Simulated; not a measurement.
# FeSb2 (Pnnm): which magnetic order lies lowest

Aim: at the geometry relaxed with parallel moments, start FeSb2 (Pnnm) in several magnetic orders and compare their energies.

Method: DFT PBE, scalar-relativistic, plane waves, PAW.

## Step 1: The starting structure

The structure is orthorhombic, space group Pnnm (No. 58). The conventional cell has a = 5.846 Å, b = 6.528 Å, c = 3.167 Å, α = 90.00°, β = 90.00°, γ = 90.00°. Fe (site symmetry 2/m) is surrounded by 6 Sb at 2.56 to 2.59 Å. Sb (site symmetry m) is surrounded by 3 Fe at 2.56 to 2.59 Å and 1 Sb at 2.93 Å.

Structure file:

```
Fe Sb
1.0
     5.84624    0.00000    0.00000
     0.00000    6.52822    0.00000
     0.00000    0.00000    3.16682
Fe Sb
2 4
Direct
  0.00000 0.00000 0.00000
  0.50000 0.50000 0.50000
  0.19029 0.64598 0.00000
  0.80971 0.35402 0.00000
  0.69029 0.85402 0.50000
  0.30971 0.14598 0.50000
```

An earlier run at PBE left this cell at 20.144 Å³/atom and 0.00 GPa (8×6×12 mesh).

## Step 2: Antiferromagnetic, in the cell as typed

input.yaml reads:

```yaml
crystal:
  lattice:
    - [5.8462392244, 0.0, 0.0]
    - [0.0, 6.5282192226, 0.0]
    - [0.0, 0.0, 3.166824203]
  atoms:
    - { symbol: Fe, position: [0.0, 0.0, 0.0], spin: 2.5 }
    - { symbol: Fe, position: [0.5, 0.5, 0.5], spin: -2.5 }
    - { symbol: Sb, position: [0.1902935794, 0.6459813455, 0.0] }
    - { symbol: Sb, position: [0.8097064206, 0.3540186545, 0.0] }
    - { symbol: Sb, position: [0.6902935794, 0.8540186545, 0.5] }
    - { symbol: Sb, position: [0.3097064206, 0.1459813455, 0.5] }
basis:
  ecutwfc: 420
  ecutrho_ratio: 4
kpoints:
  mp_grid: { grid: [8, 6, 12] }
hamiltonian:
  xc: pbe
scf:
  occupations: { method: gaussian, width: 0.05 }
  lower_state_search: "off"
output:
  forces: true
  stress: true
  eigenvalues: true
  populations: true
magnetization:
  spin_polarized: true
```

Command:

```
> dft run input.yaml --threads 8 --pin off --max-ram 22528MiB --backend cpu --events-out ev --progress --plain --runs-dir out
```

The log of the run, shortened:

```text
Warning: RAYON_NUM_THREADS=8 ignored (pool sized by the plan → 8); use --threads N
[...]
Pseudopotentials: kind: paw
Pseudopotential: Fe, paw, valence charge 16, recommended cutoff 420 eV (normal), Fe.paw
Pseudopotential: Sb, paw, valence charge 15, recommended cutoff 420 eV (normal), Sb.paw
Functional definition: PBE
[...]
Crystal: 6 atoms, lattice volume = 120.864 Å³
Basis set: ecut = 420 eV, 2369 PW (Γ), exchange–correlation on 80×90×48 points (8 copies of the dense FFT grid, shifted against one another)
Bands: 59, of which v1, the nominal top of the filled ones, is band 46 counted from 1 (45 counted from 0)
Symmetry: 4 space group operations
Space group: P2/m (ITA 10), of the structure as read, at distance tolerance 4.9e-5 Å
Magnetic group: BNS 58.397 (UNI 495), of the structure as read, at distance tolerance 4.9e-5 Å
k-points: 182 of 576
[...]
Starting moments: Σ|m| = 5 μB on 2 of 6 sites
Starting magnetic order: altermagnet, d-wave, planar spin-momentum locking; spin-degenerate planes through Γ normal to [0 1 0], [1 0 0] of the run's lattice
[...]
SCF iter   1: F=—  HF=-34903.341927 eV  |F-HF|=—  |Δ(HF+E_count)|=         —  Δρ=1.12e-1 (↑1.12e-1 ↓1.12e-1)  dr2=5.40e1  dr2_m=5.57e0  M=-0.000 μB ∫|m|=2.118 μB  β_m=0.30  ethr=3.10e-3  ⟨swp⟩=6.1  Hψ=81045  notcnv=0  defer=487
[...]
spin=Collinear: Kerker preconditioning applied to the charge; magnetization (m = ρ↑ − ρ↓) channel mixes plain (no charge-response kernel on spin).
[...]
Magnetization: 0.0000 μB (46.0000 up, 46.0000 down)
Absolute magnetization: 2.7851 μB (∫|ρ↑−ρ↓|, with the PAW one-centre terms)
Spin contamination: 0.9499 ħ² per cell (⟨S²⟩ above its minimum at these occupations)
Per-site moments (μB) at R_I (Å): [(1.2076501940375626, 1.0580360501711445), (-1.2076442341294256, 1.0580360501711445), (0.010434892076736195, 1.0580360501711445), (0.01043489207673623, 1.0580360501711445), (-0.010435155595459175, 1.0580360501711448), (-0.01043515559545914, 1.0580360501711445)]
Free energy (F): -34899.005965 eV
[...]
E sigma→0 (E₀):  -34899.003002 eV
Entropy (-TS):   -0.005926 eV (-0.988 meV/atom)
Fermi energy:    13.662641 eV
[...]
--- Forces (eV/Å), atoms counted from 1 ---
  atom   1  Fe    -0.00000000    -0.00000000     0.00000000
  atom   2  Fe     0.00000000     0.00000000     0.00000000
  atom   3  Sb     0.05621230    -0.18107088    -0.00000000
  atom   4  Sb    -0.05621230     0.18107088     0.00000000
  atom   5  Sb     0.05620887     0.18106623    -0.00000000
  atom   6  Sb    -0.05620887    -0.18106623     0.00000000
[...]
--- Stress (GPa, compression-positive) ---
        1.275166      -0.000006      -0.000000
       -0.000007       2.233010      -0.000000
       -0.000000      -0.000000       2.823800
  P = ⅓ Tr σ = 2.1107 GPa (21.107 kbar)
--- Band table (eV; the first three rows and the last of 364) ---
[...]
--- Löwdin populations: 6 sites ---
  site symbol       q [e]    m [muB]
     0     Fe     15.7688     1.2339
     1     Fe     15.7688    -1.2339
     2     Sb     14.9776     0.0244
     3     Sb     14.9776     0.0244
     4     Sb     14.9776    -0.0244
     5     Sb     14.9776    -0.0244
  spilling = 0.006002 (of n_electrons = 92.000000)
```

It took 61 s on 8 threads of Intel Xeon Platinum 8259CL at 2.50GHz (Skylake/Cascade Lake), shared host; peak memory 2 GiB.

Read off: volume 20.144 Å³/atom, pressure 2.11 GPa, no gap, moments in the atoms' spheres Fe 1.21, -1.21 μB.

In this order, neighbours among magnetic atoms: 2 of 2 parallel, 0 of 8 parallel (shell by shell, nearest first).

## Step 3: Ferromagnetic, larger cell

input.yaml reads:

```yaml
crystal:
  lattice:
    - [-5.8462392244, 0.0, 0.0]
    - [0.0, 0.0, -6.333648406]
    - [0.0, -6.5282192226, 0.0]
  atoms:
    - { symbol: Fe, position: [0.0, 0.0, 0.0], spin: 2.5 }
    - { symbol: Fe, position: [-0.5, -0.25, -0.5], spin: 2.5 }
    - { symbol: Sb, position: [-0.1902935794, 0.0, -0.6459813455] }
    - { symbol: Sb, position: [-0.8097064206, 0.0, -0.3540186545] }
    - { symbol: Sb, position: [-0.6902935794, -0.25, -0.8540186545] }
    - { symbol: Sb, position: [-0.3097064206, -0.25, -0.1459813455] }
    - { symbol: Fe, position: [0.0, 0.5, 0.0], spin: 2.5 }
    - { symbol: Fe, position: [-0.5, 0.25, -0.5], spin: 2.5 }
    - { symbol: Sb, position: [-0.1902935794, 0.5, -0.6459813455] }
    - { symbol: Sb, position: [-0.8097064206, 0.5, -0.3540186545] }
    - { symbol: Sb, position: [-0.6902935794, 0.25, -0.8540186545] }
    - { symbol: Sb, position: [-0.3097064206, 0.25, -0.1459813455] }
basis:
  ecutwfc: 420
  ecutrho_ratio: 4
kpoints:
  mp_grid: { grid: [6, 6, 6] }
hamiltonian:
  xc: pbe
scf:
  occupations: { method: gaussian, width: 0.05 }
  lower_state_search: "off"
output:
  forces: true
  stress: true
  eigenvalues: true
  populations: true
magnetization:
  spin_polarized: true
```

Command:

```
> dft run input.yaml --threads 8 --pin off --max-ram 22528MiB --backend cpu --events-out ev --progress --plain --runs-dir out
```

The log of the run, shortened:

```text
Warning: RAYON_NUM_THREADS=8 ignored (pool sized by the plan → 8); use --threads N
[...]
[... 4 set-up lines as earlier in the session ...]
[...]
Crystal: 12 atoms, lattice volume = 241.727 Å³
Basis set: ecut = 420 eV, 4723 PW (Γ), exchange–correlation on 80×90×90 points (8 copies of the dense FFT grid, shifted against one another)
Bands: 117, of which v1, the nominal top of the filled ones, is band 92 counted from 1 (91 counted from 0)
Symmetry: 16 space group operations
Space group: Pnnm (ITA 58), of the structure as read, at distance tolerance 6.2e-5 Å
Magnetic group: BNS 58.393 (UNI 491), of the structure as read, at distance tolerance 6.2e-5 Å
k-points: 64 of 216
[...]
Starting moments: Σ|m| = 10 μB on 4 of 12 sites
[...]
WARN: the starting moments were not kept: the SCF closed with an absolute magnetisation of 3.2e-5 μB, where they sum to 10 μB in size (4 sites). That is at most 0.1 of that sum. Measured as dr2_m measures the in/out step, that magnetisation stands 2.8e-10 eV from none, at or under the [...]
  atom   2  Fe     0.00000000     0.00000000     0.00000000
  atom   3  Sb     0.00245919    -0.00105077    -0.00000000
  atom   4  Sb    -0.00245919     0.00105077     0.00000000
  atom   5  Sb     0.00245919     0.00105077     0.00000000
  atom   6  Sb    -0.00245919    -0.00105077    -0.00000000
  atom   7  Fe    -0.00000000     0.00000000    -0.00000000
  atom   8  Fe     0.00000000     0.00000000     0.00000000
[...]
--- Stress (GPa, compression-positive) ---
       -0.003432       0.000000       0.000000
        0.000000      -0.006749       0.000000
        0.000000       0.000000       0.010076
  P = ⅓ Tr σ = -0.0000 GPa (-0.000 kbar)
--- Band table (eV; the first three rows and the last of 128) ---
[...]
--- Löwdin populations: 12 sites ---
  site symbol       q [e]    m [muB]
     0     Fe     15.8266     0.0000
     1     Fe     15.8266     0.0000
     2     Sb     14.9476     0.0000
     3     Sb     14.9476     0.0000
     4     Sb     14.9476     0.0000
     5     Sb     14.9476     0.0000
     6     Fe     15.8266     0.0000
     7     Fe     15.8266     0.0000
     8     Sb     14.9476     0.0000
     9     Sb     14.9476     0.0000
    10     Sb     14.9476     0.0000
    11     Sb     14.9476     0.0000
  spilling = 0.006047 (of n_electrons = 184.000000)
```

It took 5.8 min on 8 threads of Intel Xeon Platinum 8259CL at 2.50GHz (Skylake/Cascade Lake), shared host; peak memory 8.7 GiB.

In short: volume 20.144 Å³/atom, pressure 0.00 GPa, metallic, no moment left.

## Step 4: Antiferromagnetic, propagation vector (0, 0, 1/2)

Changes to input.yaml since step 3:

```diff
@@ -12,4 +12,4 @@
     - { symbol: Sb, position: [-0.3097064206, -0.25, -0.1459813455] }
-    - { symbol: Fe, position: [0.0, 0.5, 0.0], spin: 2.5 }
-    - { symbol: Fe, position: [-0.5, 0.25, -0.5], spin: 2.5 }
+    - { symbol: Fe, position: [0.0, 0.5, 0.0], spin: -2.5 }
+    - { symbol: Fe, position: [-0.5, 0.25, -0.5], spin: -2.5 }
     - { symbol: Sb, position: [-0.1902935794, 0.5, -0.6459813455] }
```

Command:

```
> dft run input.yaml --threads 8 --pin off --max-ram 22528MiB --backend cpu --events-out ev --progress --plain --runs-dir out
```

The log of the run, shortened:

```text
Warning: RAYON_NUM_THREADS=8 ignored (pool sized by the plan → 8); use --threads N
[...]
[... 4 set-up lines as earlier in the session ...]
[...]
Crystal: 12 atoms, lattice volume = 241.727 Å³
Basis set: ecut = 420 eV, 4723 PW (Γ), exchange–correlation on 80×90×90 points (8 copies of the dense FFT grid, shifted against one another)
Bands: 117, of which v1, the nominal top of the filled ones, is band 92 counted from 1 (91 counted from 0)
[... 1 set-up line as earlier in the session ...]
Space group: P21212 (ITA 18), of the structure as read, at distance tolerance 6.2e-5 Å
Magnetic group: BNS 18.21 (UNI 119), of the structure as read, at distance tolerance 6.2e-5 Å
k-points: 64 of 216 (time reversal used)
[...]
  atom   5  Sb    -0.00292894     0.00090930     0.00535894
  atom   6  Sb     0.00292894    -0.00090930     0.00535894
  atom   7  Fe     0.00000000     0.00000000    -0.01895245
  atom   8  Fe    -0.00000000     0.00000000     0.01895245
[...]
--- Stress (GPa, compression-positive) ---
        0.145681       0.000000      -0.000000
        0.000000       0.275326       0.000000
       -0.000000       0.000000       0.705168
  P = ⅓ Tr σ = 0.3754 GPa (3.754 kbar)
--- Band table (eV; the first three rows and the last of 128) ---
[...]
--- Löwdin populations: 12 sites ---
  site symbol       q [e]    m [muB]
     0     Fe     15.8163     0.5049
     1     Fe     15.8163     0.5049
     2     Sb     14.9530    -0.0224
     3     Sb     14.9530    -0.0224
     4     Sb     14.9530    -0.0224
     5     Sb     14.9530    -0.0224
     6     Fe     15.8163    -0.5049
     7     Fe     15.8163    -0.5049
     8     Sb     14.9530     0.0224
     9     Sb     14.9530     0.0224
    10     Sb     14.9530     0.0224
    11     Sb     14.9530     0.0224
  spilling = 0.006036 (of n_electrons = 184.000000)
```

Wall time 2.1 min (8 threads of Intel Xeon Platinum 8259CL at 2.50GHz (Skylake/Cascade Lake), shared host); peak memory 3.1 GiB.

In short: volume 20.144 Å³/atom, pressure 0.38 GPa, no gap, moments in the atoms' spheres Fe 0.49, -0.49 μB.

In this order, neighbours among magnetic atoms: 0 of 2 parallel, 4 of 8 parallel (shell by shell, nearest first).

## Step 5: No spin polarisation

input.yaml reads:

```yaml
crystal:
  lattice:
    - [5.8462392244, 0.0, 0.0]
    - [0.0, 6.5282192226, 0.0]
    - [0.0, 0.0, 3.166824203]
  atoms:
    - { symbol: Fe, position: [0.0, 0.0, 0.0] }
    - { symbol: Fe, position: [0.5, 0.5, 0.5] }
    - { symbol: Sb, position: [0.1902935794, 0.6459813455, 0.0] }
    - { symbol: Sb, position: [0.8097064206, 0.3540186545, 0.0] }
    - { symbol: Sb, position: [0.6902935794, 0.8540186545, 0.5] }
    - { symbol: Sb, position: [0.3097064206, 0.1459813455, 0.5] }
basis:
  ecutwfc: 420
  ecutrho_ratio: 4
kpoints:
  mp_grid: { grid: [8, 6, 12] }
hamiltonian:
  xc: pbe
scf:
  occupations: { method: gaussian, width: 0.05 }
output:
  forces: true
  stress: true
  eigenvalues: true
```

Command:

```
> dft run input.yaml --threads 8 --pin off --max-ram 22528MiB --backend cpu --events-out ev --progress --plain --runs-dir out
```

The log of the run, shortened:

```text
Warning: RAYON_NUM_THREADS=8 ignored (pool sized by the plan → 8); use --threads N
[...]
[... 4 set-up lines as earlier in the session ...]
[...]
Crystal: 6 atoms, lattice volume = 120.864 Å³
Basis set: ecut = 420 eV, 2369 PW (Γ), exchange–correlation on 80×90×48 points (8 copies of the dense FFT grid, shifted against one another)
Bands: 56, of which v1, the nominal top of the filled ones, is band 46 counted from 1 (45 counted from 0)
Symmetry: 8 space group operations
Space group: Pnnm (ITA 58), of the structure as read, at distance tolerance 4.9e-5 Å
k-points: 140 of 576
[...]
SCF iter   1: F=—  HF=-34899.041598 eV  |F-HF|=—  |Δ(HF+E_count)|=         —  Δρ=7.66e-3  dr2=3.42e-2  ethr=1.77e-3  ⟨swp⟩=6.7  Hψ=29833  notcnv=0  defer=34
[...]
SCF iter   7: F=-34899.033265 eV  HF=-34899.033265 eV  |F-HF|=3.67e-9  |Δ(HF+E_count)|=   4.14e-8  Δρ=3.35e-6  dr2=1.17e-8  ethr=1.09e-10  ⟨swp⟩=10.1  Hψ=33703  notcnv=0
[...]
SCF converged after 7 iterations
Free energy (F): -34899.033265 eV
[...]
E sigma→0 (E₀):  -34899.032879 eV
Entropy (-TS):   -0.000772 eV (-0.129 meV/atom)
Fermi energy:    13.603510 eV
[...]
--- Forces (eV/Å), atoms counted from 1 ---
  atom   1  Fe     0.00000000     0.00000000     0.00000000
  atom   2  Fe     0.00000000    -0.00000000     0.00000000
  atom   3  Sb     0.00060527    -0.00041895    -0.00000000
  atom   4  Sb    -0.00060527     0.00041895     0.00000000
  atom   5  Sb     0.00060527     0.00041895    -0.00000000
  atom   6  Sb    -0.00060527    -0.00041895     0.00000000
[...]
--- Stress (GPa, compression-positive) ---
       -0.001963       0.000000      -0.000000
        0.000000       0.002281       0.000000
       -0.000000       0.000000       0.008607
  P = ⅓ Tr σ = 0.0030 GPa (0.030 kbar)
--- Band table (eV; the first three rows and the last of 140) ---
[...]
```

It took 8.1 s on 8 threads of Intel Xeon Platinum 8259CL at 2.50GHz (Skylake/Cascade Lake), shared host; peak memory 1.1 GiB.

Result: volume 20.144 Å³/atom, pressure 0.00 GPa, no gap.

## Step 6: The orders side by side

Orders of one name are numbered as they were run above.

```tsv
order	above the lowest (meV/atom)	largest moment (μB)	pressure (GPa)	gap on the mesh (eV)	order kept
ferromagnetic	0.8	0.00	0.0	0.00	no
antiferromagnetic, in the cell as typed	5.8	1.21	2.1	0.00	yes
antiferromagnetic, propagation vector (0, 0, 1/2)	0.0	0.49	0.4	0.00	yes
no spin polarisation	0.8	0.00	0.0	0.00	yes
```

The first row is the run of the earlier session that started with parallel moments (-5816.5055 eV/atom). A larger cell is measured against the parallel state in that same cell where that was run, so that mesh errors cancel.

The work goes on in this order: antiferromagnetic, propagation vector (0, 0, 1/2), the lowest.

## Step 7: Seeking zero pressure in the chosen order

input.yaml reads:

```yaml
crystal:
  lattice:
    - [-5.8462392244, 0.0, 0.0]
    - [0.0, 0.0, -6.333648406]
    - [0.0, -6.5282192226, 0.0]
  atoms:
    - { symbol: Fe, position: [0.0, 0.0, 0.0], spin: 0.54 }
    - { symbol: Fe, position: [-0.5, -0.25, -0.5], spin: 0.54 }
    - { symbol: Sb, position: [-0.1902935794, 0.0, -0.6459813455] }
    - { symbol: Sb, position: [-0.8097064206, 0.0, -0.3540186545] }
    - { symbol: Sb, position: [-0.6902935794, -0.25, -0.8540186545] }
    - { symbol: Sb, position: [-0.3097064206, -0.25, -0.1459813455] }
    - { symbol: Fe, position: [0.0, 0.5, 0.0], spin: -0.54 }
    - { symbol: Fe, position: [-0.5, 0.25, -0.5], spin: -0.54 }
    - { symbol: Sb, position: [-0.1902935794, 0.5, -0.6459813455] }
    - { symbol: Sb, position: [-0.8097064206, 0.5, -0.3540186545] }
    - { symbol: Sb, position: [-0.6902935794, 0.25, -0.8540186545] }
    - { symbol: Sb, position: [-0.3097064206, 0.25, -0.1459813455] }
basis:
  ecutwfc: 420
  ecutrho_ratio: 4
kpoints:
  mp_grid: { grid: [8, 6, 6] }
hamiltonian:
  xc: pbe
scf:
  occupations: { method: gaussian, width: 0.05 }
  lower_state_search: "off"
output:
  forces: true
  stress: true
  eigenvalues: true
  populations: true
magnetization:
  spin_polarized: true
relax:
  f_tol: 0.01
  max_steps: 30
  cell: { stress_tol: 0.05 }
checkpoint:
  read: start.run
  write: ck
  compress: false
  write_wavefunctions: false
  write_every: 100000
```

start.run is the folder with the converged state of an earlier run on this cell.

Command:

```
> dft run input.yaml --threads 8 --pin off --max-ram 22528MiB --backend cpu --events-out ev --progress --plain --runs-dir out
```

The log of the run, shortened:

```text
Warning: checkpoint.read: spin seed differs: saved c09a96507bf5…, current bd1f4a84a59c…; the loaded state replaces the seed-built initial guess (but the starting_ns of a DFT+U solve that opens without the state's occupation matrices), so the run may converge into the producing seed's [...]
Warning: RAYON_NUM_THREADS=8 ignored (pool sized by the plan → 8); use --threads N
[...]
[... 4 set-up lines as earlier in the session ...]
[...]
Crystal: 12 atoms, lattice volume = 241.727 Å³
Basis set: ecut = 420 eV, 4723 PW (Γ), exchange–correlation on 80×90×90 points (8 copies of the dense FFT grid, shifted against one another)
Bands: 112, of which v1, the nominal top of the filled ones, is band 92 counted from 1 (91 counted from 0)
[... 2 set-up lines as earlier in the session ...]
[...]
    - { symbol: Sb, position: [-0.3095784789425707, -0.25012248561461375, -0.14596299860053477] }
    - { symbol: Fe, position: [-2.7860372857759114e-20, 0.5003942021579585, 2.594989286885412e-22] }
    - { symbol: Fe, position: [-0.49999999999999994, 0.2496057978420415, -0.5] }
    - { symbol: Sb, position: [-0.1904215282915382, 0.5001225454445736, -0.6459629805630979] }
    - { symbol: Sb, position: [-0.8095784717084618, 0.5001225454445736, -0.35403701943690224] }
    - { symbol: Sb, position: [-0.6904215282915382, 0.24987745455542623, -0.8540370194369024] }
    - { symbol: Sb, position: [-0.3095784717084618, 0.24987745455542623, -0.14596298056309773] }
--- Löwdin populations: 12 sites ---
  site symbol       q [e]    m [muB]
     0     Fe     15.8111     0.5626
     1     Fe     15.8111     0.5626
     2     Sb     14.9562    -0.0246
     3     Sb     14.9562    -0.0246
     4     Sb     14.9562    -0.0246
     5     Sb     14.9562    -0.0246
     6     Fe     15.8111    -0.5626
     7     Fe     15.8111    -0.5626
     8     Sb     14.9562     0.0246
     9     Sb     14.9562     0.0246
    10     Sb     14.9562     0.0246
    11     Sb     14.9562     0.0246
  spilling = 0.006010 (of n_electrons = 184.000000)
```

Wall time 11 min (8 threads of Intel Xeon Platinum 8259CL at 2.50GHz (Skylake/Cascade Lake), shared host); peak memory 3.4 GiB.

Step by step:

```tsv
step	energy from step 1 (meV/atom)	largest force component (eV/Å)	pressure (GPa)	volume (Å³/atom)
1	0.0	0.019	0.38	20.144
2	0.2	0.029	-0.33	20.356
3	-0.2	0.007	0.02	20.246
4	-0.2	0.005	0.00	20.248
5	-0.2	0.004	0.00	20.246
6	-0.2	0.001	0.00	20.246
7	-0.2	0.000	0.00	20.247
8	-0.2	0.000	0.00	20.247
```

Step 1 is the start. Step 2 was tried and not accepted. Step 8 repeats the geometry before it on a plane-wave basis chosen anew for the final cell, which leaves the energy as it was.

Result: volume 20.247 Å³/atom, pressure 0.00 GPa, a metal on this mesh, moments in the atoms' spheres Fe 0.54, -0.54 μB.

## Step 8: Outcome

| quantity | value |
| --- | --- |
| orders tried | 4 |
| lowest | antiferromagnetic, propagation vector (0, 0, 1/2) |
| largest moment there | 0.49 μB |
| next above it | no spin polarisation, 0.8 meV/atom |
| volume in the chosen order | 20.25 Å³/atom at 0.00 GPa |

**Reading.** Of the orders that kept their pattern, the lowest is: antiferromagnetic, propagation vector (0, 0, 1/2). The next lies 0.8 meV/atom higher, too close to settle here. Where the order wasn't kept, moments died or turned during the run, so that row belongs to another state than the one started. Under stress at this geometry, and so lower once relaxed: antiferromagnetic, in the cell as typed (2.1 GPa). Only these orders were tried, at zero temperature; the one found in experiment may not be among them. A run loses the moments it was seeded with; other starts can end magnetic. Spin–orbit coupling is left out, though the cell holds Sb; it can open a gap where p bands cross.
